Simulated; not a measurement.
A first try at an equation of state with a fit of TcN2, space group Fm-3m, using the program through its Python package.

Notebook, run cell by cell (the value of a cell's last expression is shown):

```python
import dft as az
import numpy as np
```

```python
VECTORS = np.array([
    [0.0, 2.444549, 2.444549],
    [2.444549, 0.0, 2.444549],
    [2.444549, 2.444549, 0.0],
])
SITES = [
    ("Tc", [0.0, 0.0, 0.0]),
    ("N", [0.75, 0.75, 0.75]),
    ("N", [0.25, 0.25, 0.25]),
]
```

```python
def build(cell):
    crystal = az.Crystal(lattice=az.Lattice.of(cell))
    for symbol, position in SITES:
        crystal = crystal.atom(symbol, position)
    return crystal
```

```python
# uniform scaling of the cell
volumes, energies = [], []
for scale in np.linspace(0.92, 1.08, 7):
    cell = VECTORS * scale ** (1 / 3)
    model = (
        build(cell).calculation()
        .occupations("Fermi-Dirac")
        .basis(650)
        .functional(az.Functional.PBE, dispersion="d3bj")
        .pseudopotentials("paw")
        .kpoints(8, 8, 8)
    )
    data = model.report
    volumes.append(abs(np.linalg.det(cell)) / len(SITES))
    energies.append(data["free_energy_ev"] / len(SITES))
    print(f"V = {volumes[-1]:8.4f} A^3/atom  F = {energies[-1]:.5f} eV/atom")
```

    Traceback (most recent call last):
      File "<cell 4>", line 13, in <module>
        data = model.report
               ^^^^^^^^^^^^
    AttributeError: 'Calculation' object has no attribute 'report'

Why does it end like this?

The fault: the calculation is never run. Mended:

```diff
--- before
+++ after
@@
     )
-    data = model.report
+    data = model.run(threads=1, backend="cpu").report
     volumes.append(abs(np.linalg.det(cell)) / len(SITES))
```

The cells in order, each with its output:

(earlier cells as before)

```python
# uniform scaling of the cell
volumes, energies = [], []
for scale in np.linspace(0.92, 1.08, 7):
    cell = VECTORS * scale ** (1 / 3)
    model = (
        build(cell).calculation()
        .occupations("Fermi-Dirac")
        .basis(650)
        .functional(az.Functional.PBE, dispersion="d3bj")
        .pseudopotentials("paw")
        .kpoints(8, 8, 8)
    )
    data = model.run(threads=1, backend="cpu").report
    volumes.append(abs(np.linalg.det(cell)) / len(SITES))
    energies.append(data["free_energy_ev"] / len(SITES))
    print(f"V = {volumes[-1]:8.4f} A^3/atom  F = {energies[-1]:.5f} eV/atom")
```

    V =   8.9597 A^3/atom  F = -2054.81690 eV/atom
    V =   9.2194 A^3/atom  F = -2054.83673 eV/atom
    V =   9.4791 A^3/atom  F = -2054.84084 eV/atom
    V =   9.7388 A^3/atom  F = -2054.83142 eV/atom
    V =   9.9985 A^3/atom  F = -2054.81035 eV/atom
    V =  10.2582 A^3/atom  F = -2054.77926 eV/atom
    V =  10.5179 A^3/atom  F = -2054.73958 eV/atom

```python
# third-order Birch-Murnaghan: a cubic in V^(-2/3)
x = np.array(volumes) ** (-2 / 3)
poly = np.polynomial.Polynomial.fit(x, energies, 3).convert()
roots = poly.deriv().roots()
x0 = min((r.real for r in roots if abs(r.imag) < 1e-9 and poly.deriv(2)(r.real) > 0), key=lambda r: abs(r - x.mean()))
v0 = x0 ** -1.5
b0 = 4 / 9 * poly.deriv(2)(x0) * v0 ** (-7 / 3) * 160.21766
b1 = 4 + 2 / 3 * x0 * poly.deriv(3)(x0) / poly.deriv(2)(x0)
print(f"V0 = {v0:.4f} A^3/atom, B0 = {b0:.1f} GPa, dB/dP = {b1:.2f}")
```

    V0 = 9.4223 A^3/atom, B0 = 312.4 GPa, dB/dP = 4.48

What to keep in mind:
- Absolute energies stand on the zero of these potentials, so only differences at equal settings mean something.
- No spin polarisation was allowed.
- Dispersion corrections can be off by several per cent in the lattices of metals, and by several GPa in the pressure at a fixed cell.
- For a metal this k-point mesh is coarse: on a finer one energies can move by several to tens of meV an atom and pressures by half a GPa or more, differences at one mesh by less.
- This cell is a computed structure, which may not be the phase found in nature.
- The whole script took 7.8 s on 1 thread of Arm Neoverse V2 (shared host), peak memory 0.37 GiB.

(Lines on the test bed's own set-up are left out of the output.)
